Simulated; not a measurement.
**C₂H₉NSi₂: a short trajectory**

Aim: follow C₂H₉NSi₂ for 50 steps with a Nosé-Hoover thermostat (500 K) and see how far bonds stretch and how energy moves between motion and potential.

Program: an electronic-structure code, Gaussian basis. Level of theory: BLYP/def2-SVP. These are calculated values, not measurements.

### Step 1. The relaxed structure

An earlier PBE0-D4 in a triple-zeta def2 set relaxation fixed the geometry.

SMILES `C=C[SiH2]N[SiH3]`, 14 atoms, charge 0, spin multiplicity 1.

Atoms are counted from 1 here; the program's logs count them from 0.

Bond lengths: C1–C2 1.331 Å, C1–H6 1.087 Å, C1–H7 1.087 Å, C2–Si3 1.858 Å, C2–H8 1.089 Å, Si3–N4 1.727 Å, Si3–H9 1.486 Å, Si3–H10 1.491 Å, N4–Si5 1.725 Å, N4–H11 1.011 Å, Si5–H12 1.483 Å, Si5–H13 1.489 Å, Si5–H14 1.490 Å. Angles: C2–C1–H6 121.4°, C2–C1–H7 122.5°, H6–C1–H7 116.1°, C1–C2–Si3 122.3°, C1–C2–H8 118.3°, Si3–C2–H8 119.4°, C2–Si3–N4 111.8°, C2–Si3–H9 111.5°, C2–Si3–H10 106.0°, N4–Si3–H9 105.8°, N4–Si3–H10 112.3°, H9–Si3–H10 109.5°, Si3–N4–Si5 129.5°, Si3–N4–H11 115.0°, Si5–N4–H11 115.5°, N4–Si5–H12 107.6°, N4–Si5–H13 111.4°, N4–Si5–H14 112.3° and more.

Coordinates:

```
C    -2.88822   -0.55407   -0.06207
C    -1.74683   -0.11169   -0.58419
Si   -0.09344   -0.77961   -0.06334
N     0.92378    0.45675    0.58417
Si    2.52651    0.90592    0.13273
H    -2.89994   -1.33316    0.69612
H    -3.85773   -0.16728   -0.36475
H    -1.79374    0.67280   -1.33871
H     0.65062   -1.35217   -1.21529
H    -0.37972   -1.85531    0.92922
H     0.52472    0.98009    1.35210
H     2.90766    0.08412   -1.04205
H     2.60571    2.34967   -0.22482
H     3.50752    0.67475    1.22975
```

### Step 2. Dynamics

in.yaml

```yaml
crystal:
  periodic: [false, false, false]
  atoms:
    - {symbol: C, position_ang: [-2.888223, -0.554073, -0.062069]}
    - {symbol: C, position_ang: [-1.746831, -0.111691, -0.584186]}
    - {symbol: Si, position_ang: [-0.093441, -0.779612, -0.063337]}
    - {symbol: N, position_ang: [0.923782, 0.456753, 0.584172]}
    - {symbol: Si, position_ang: [2.526514, 0.905919, 0.132734]}
    - {symbol: H, position_ang: [-2.899942, -1.333158, 0.696124]}
    - {symbol: H, position_ang: [-3.857727, -0.167278, -0.364746]}
    - {symbol: H, position_ang: [-1.793737, 0.672795, -1.338710]}
    - {symbol: H, position_ang: [0.650622, -1.352170, -1.215293]}
    - {symbol: H, position_ang: [-0.379719, -1.855313, 0.929216]}
    - {symbol: H, position_ang: [0.524722, 0.980090, 1.352104]}
    - {symbol: H, position_ang: [2.907658, 0.084117, -1.042049]}
    - {symbol: H, position_ang: [2.605706, 2.349672, -0.224817]}
    - {symbol: H, position_ang: [3.507517, 0.674748, 1.229755]}
basis:
  gaussian: {orbitals: def2-SVP}
hamiltonian: {xc: {name: BLYP}}
md: {timestep: 0.5 fs, n_steps: 50, ensemble: nvt_nose_hoover, temperature: 500, initial_velocities: maxwell_boltzmann, seed: 255}
```

Command:

```console
$ dft run in.yaml --threads 4 --pin off --events-out ev --progress --plain --max-ram 10444MiB
```

The log of the run, shortened:

```text
Functional definition: BLYP
  name "BLYP"
  cite "Becke, Phys. Rev. A 38, 3098 (1988) doi:10.1103/PhysRevA.38.3098"
  cite "Lee, Yang & Parr, Phys. Rev. B 37, 785 (1988) doi:10.1103/PhysRevB.37.785"
[...]
1402 factors; their error is unknown
[...]
mean field -19456.21060881 eV, -715.0025519805 hartree, gradient 6.3e-5 eV, S^2 0.000000; 0 other end points of the search recorded, 0 dependent functions left out
[...]
reference -19456.21102269 eV, -715.0025671904 hartree; 28, 28 occupied and 95, 95 virtual orbitals, 1402 factors
md step     0: t =     0.00 fs  T =   500.0 K  F+E_penalty+E_count = -19456.21060881 eV  E_kin = 0.775560 eV  conserved = -19455.43504881 eV  (29 SCF iters)
[...]
md step    12: t =     6.00 fs  T =   295.1 K  F+E_penalty+E_count = -19455.89005982 eV  E_kin = 0.457703 eV  conserved = -19455.43271055 eV  (32 SCF iters)
[...]
md step    24: t =    12.00 fs  T =   290.0 K  F+E_penalty+E_count = -19455.87870876 eV  E_kin = 0.449793 eV  conserved = -19455.43114441 eV  (32 SCF iters)
[...]
md step    36: t =    18.00 fs  T =   381.9 K  F+E_penalty+E_count = -19456.01905039 eV  E_kin = 0.592411 eV  conserved = -19455.43254833 eV  (32 SCF iters)
[...]
md step    48: t =    24.00 fs  T =   323.5 K  F+E_penalty+E_count = -19455.92371204 eV  E_kin = 0.501862 eV  conserved = -19455.43195156 eV  (32 SCF iters)
[...]
md step    50: t =    25.00 fs  T =   308.1 K  F+E_penalty+E_count = -19455.89916980 eV  E_kin = 0.477931 eV  conserved = -19455.43223327 eV  (30 SCF iters)
Total energy: -19455.89958895 eV, -714.9911222116 hartree
Atom 0 at    -2.994915    -0.530958    -0.161491 Å, force    -1.767711     0.399618    -1.602009 eV/Å
Atom 1 at    -1.788387    -0.086153    -0.578180 Å, force     0.574860    -0.060789     0.417461 eV/Å
Atom 2 at    -0.084347    -0.832071    -0.030534 Å, force    -0.176169     1.323529     1.080638 eV/Å
Atom 3 at     1.004911     0.420979     0.778164 Å, force    -0.348863    -1.128576    -1.401583 eV/Å
Atom 4 at     2.546727     0.956059     0.062448 Å, force     0.004607    -0.606049     0.781963 eV/Å
Atom 5 at    -3.115116    -1.499775     0.365916 Å, force    -0.062286     0.362670     0.241630 eV/Å
Atom 6 at    -3.997868    -0.042157    -0.610872 Å, force     1.889036    -0.942998     1.140820 eV/Å
Atom 7 at    -1.772364     0.814229    -1.222629 Å, force     0.076686    -0.003700     0.034750 eV/Å
Atom 8 at     0.674585    -1.293598    -1.227101 Å, force     0.067727    -0.143148     0.000484 eV/Å
Atom 9 at    -0.401085    -1.913691     0.995501 Å, force     0.087291     0.084222    -0.386866 eV/Å
Atom 10 at     0.678510     0.825210     1.661867 Å, force     0.041140     0.012251    -0.032258 eV/Å
Atom 11 at     2.912449     0.033370    -1.075327 Å, force    -0.154733     0.065586     0.137619 eV/Å
Atom 12 at     2.438464     2.327649    -0.530692 Å, force     0.241937     0.196822     0.157950 eV/Å
Atom 13 at     3.670099     0.784257     1.126724 Å, force    -0.473520     0.440563    -0.570598 eV/Å
Dipole moment:    -0.170721     0.057561     0.067912 e Å
```

Run time: 56 s. Hardware: 4 threads of Arm Neoverse V2, shared host.

### Step 3. The trajectory

Every 4 steps, with energies from the start:

```csv
time (fs),T (K),potential (meV),conserved (meV),Si3–H10 (Å)
0.0,500,0.0,0.00,1.491
2.0,364,214.6,3.86,1.586
4.0,222,436.7,5.38,1.642
6.0,295,320.5,2.34,1.638
8.0,269,364.1,4.34,1.575
10.0,329,268.0,1.87,1.479
12.0,290,331.9,3.91,1.404
14.0,289,334.6,4.55,1.408
16.0,417,135.2,2.14,1.488
18.0,382,191.6,2.50,1.582
20.0,254,394.0,5.08,1.640
22.0,292,334.0,3.10,1.636
24.0,324,286.9,3.10,1.572
```

Positions (Å) and forces (eV/Å) at 25.0 fs:

```xyz
14

C    -2.995   -0.531   -0.161   -1.768    0.400   -1.602
C    -1.788   -0.086   -0.578    0.575   -0.061    0.417
Si   -0.084   -0.832   -0.031   -0.176    1.324    1.081
N     1.005    0.421    0.778   -0.349   -1.129   -1.402
Si    2.547    0.956    0.062    0.005   -0.606    0.782
H    -3.115   -1.500    0.366   -0.062    0.363    0.242
H    -3.998   -0.042   -0.611    1.889   -0.943    1.141
H    -1.772    0.814   -1.223    0.077   -0.004    0.035
H     0.675   -1.294   -1.227    0.068   -0.143    0.000
H    -0.401   -1.914    0.996    0.087    0.084   -0.387
H     0.679    0.825    1.662    0.041    0.012   -0.032
H     2.912    0.033   -1.075   -0.155    0.066    0.138
H     2.438    2.328   -0.531    0.242    0.197    0.158
H     3.670    0.784    1.127   -0.474    0.441   -0.571
```

### Step 4. Outcome

| quantity | value |
| --- | --- |
| length | 50 steps of 0.5 fs |
| temperature, first and last frame | 500, 308 K |
| temperature, second half | mean 322 K, from 248 to 426 K |
| swing of the potential | 440 meV |
| largest change of the conserved energy | 5.56 meV |
| range of Si3–H10 | 1.395 to 1.648 Å |

What this shows: From 500 K at the start the temperature swings between 222 and 502 K: with 14 atoms it has no steady value yet; starting near a minimum, about half of the kinetic energy flows into the potential. The conserved energy moves by 5.56 meV, 1.3 % of the potential's swing, so the step is short enough for this stretch. Si3–H10 swings most, by 0.25 Å; no bond breaks. A run of 25 fs gives no averages.
